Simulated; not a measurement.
# ZrO3 (singlet): from a generated start to a stationary point

Aim: relax a generated start of ZrO3 (singlet) and see which bonds hold.

Method: RKS PBE0/def2-TZVP; program: unnamed code, Gaussian basis.

## (1) The starting structure

4 atoms, charge 0, spin multiplicity 1.

Atoms are counted from 1 here; the program's logs count them from 0.

Bond lengths: Zr1–O2 1.824 Å, Zr1–O3 1.824 Å, Zr1–O4 1.824 Å. Angles: O2–Zr1–O3 106.9°, O2–Zr1–O4 106.9°, O3–Zr1–O4 106.9°.

Coordinates:

| atom | x (Å) | y (Å) | z (Å) |
| --- | --- | --- | --- |
| Zr1 | 0.00051 | -0.00010 | -0.23488 |
| O2 | 1.69049 | 0.00856 | 0.45006 |
| O3 | -0.85394 | 1.46085 | 0.44394 |
| O4 | -0.83944 | -1.46884 | 0.44524 |

The start was built by rule and, where that kept it together, relaxed with GFN2-xTB. Sticks and bond lists go by distance. No spin-orbit coupling is included. Elements past krypton take def2 core potentials.

## (2) Relaxation

Contents of in.yaml:

```yaml
crystal:
  periodic: [false, false, false]
  atoms:
    - {symbol: Zr, position_ang: [0.000508, -0.000102, -0.234884]}
    - {symbol: O, position_ang: [1.690487, 0.008564, 0.450065]}
    - {symbol: O, position_ang: [-0.853938, 1.460852, 0.443939]}
    - {symbol: O, position_ang: [-0.839443, -1.468837, 0.445236]}
basis:
  gaussian: {orbitals: def2-TZVP}
hamiltonian: {xc: pbe0}
relax: {f_tol: 0.004, max_steps: 80}
```

Started as:

```sh
dft run in.yaml --threads 1 --pin off --events-out ev --progress --plain --max-ram 2176MiB
```

The program printed (excerpt; [...] marks lines left out):

```text
Functional definition: PBE0
  name "PBE0"
  cite "Adamo & Barone, J. Chem. Phys. 110, 6158 (1999) doi:10.1063/1.478522"
  cite "Perdew, Burke & Ernzerhof, Phys. Rev. Lett. 77, 3865 (1996) doi:10.1103/PhysRevLett.77.3865"
  parent pbe
[...]
852 factors; their error is unknown
[...]
mean field -7414.15915959 eV, -272.4653236175 hartree, gradient 1.8e-6 eV, S^2 0.000000; 7 other end points of the search recorded, 0 dependent functions left out
[...]
reference -7414.15921426 eV, -272.4653256264 hartree; 18, 18 occupied and 115, 115 virtual orbitals, 852 factors
relax step   1: F+E_penalty+E_count = -7414.15915959 eV  Δ(F+E_penalty+E_count) = +0.000e0 eV  max|allowed force component| = 3.450e0 eV/Å  Δτ_max = 0.0000 Å  (334 SCF iters, accepted)
[...]
relax step   4: F+E_penalty+E_count = -7414.39954559 eV  Δ(F+E_penalty+E_count) = -3.328e-4 eV  max|allowed force component| = 1.599e-2 eV/Å  Δτ_max = 0.0052 Å  (44 SCF iters, accepted)
[...]
relax step   5: F+E_penalty+E_count = -7414.39961526 eV  Δ(F+E_penalty+E_count) = -6.967e-5 eV  max|allowed force component| = 2.717e-4 eV/Å  Δτ_max = 0.0034 Å  (43 SCF iters, accepted)
852 factors; their error is unknown
[...]
mean field -7414.39961526 eV, -272.4741602003 hartree, gradient 2.7e-5 eV, S^2 0.000000; 4 other end points of the search recorded, 0 dependent functions left out
[...]
reference -7414.39966977 eV, -272.4741622035 hartree; 18, 18 occupied and 115, 115 virtual orbitals, 852 factors
Total energy: -7414.39966977 eV, -272.4741622035 hartree
Atom 0 at     0.000756    -0.000153    -0.352646 Å, force    -0.000004    -0.000000    -0.000272 eV/Å
Atom 1 at     1.676189     0.008510     0.489290 Å, force     0.000032     0.000000     0.000092 eV/Å
Atom 2 at    -0.846852     1.448594     0.483213 Å, force    -0.000014     0.000034     0.000090 eV/Å
Atom 3 at    -0.832479    -1.456475     0.484499 Å, force    -0.000014    -0.000034     0.000090 eV/Å
Dipole moment:     0.003056    -0.000612    -1.415385 e Å
```

Run time: 48 s. Hardware: 1 thread of Arm Neoverse V1, shared host; peak memory 0.3 GiB.

Step by step:

| step | energy from step 1 (eV) | largest force component (eV/Å) |
| --- | --- | --- |
| 1 | 0.0000 | 3.4499 |
| 2 | -0.2234 | 0.9868 |
| 3 | -0.2401 | 0.0315 |
| 4 | -0.2404 | 0.0160 |
| 5 | -0.2405 | 0.0003 |

Distances of close pairs at the start and the end, largest changes first:

| bond | before (Å) | after (Å) | change (Å) |
| --- | --- | --- | --- |
| Zr1–O2 | 1.824 | 1.875 | +0.052 |
| Zr1–O3 | 1.824 | 1.875 | +0.052 |
| Zr1–O4 | 1.824 | 1.875 | +0.052 |

Mulliken charges at the end point, from the report:

| atom | value (e) |
| --- | --- |
| Zr1 | 1.37 |
| O2 | -0.46 |
| O3 | -0.46 |
| O4 | -0.46 |

At the end: Bond lengths: Zr1–O2 1.875 Å, Zr1–O3 1.875 Å, Zr1–O4 1.875 Å. Angles: O2–Zr1–O3 101.5°, O2–Zr1–O4 101.5°, O3–Zr1–O4 101.5°.

## (3) Summary of results

```
                  quantity          value
                     steps              5
             energy gained       0.240 eV
shift from the start (rms)        0.069 Å
              total energy  -7414.3997 eV
             dipole moment         6.80 D
```

What this shows: The bonds of the start are those of the end. Zr1–O2 went from 1.824 to 1.875 Å. No vibrations were run, so this is a stationary point, not a proven minimum, and this spin need not be the ground state's.
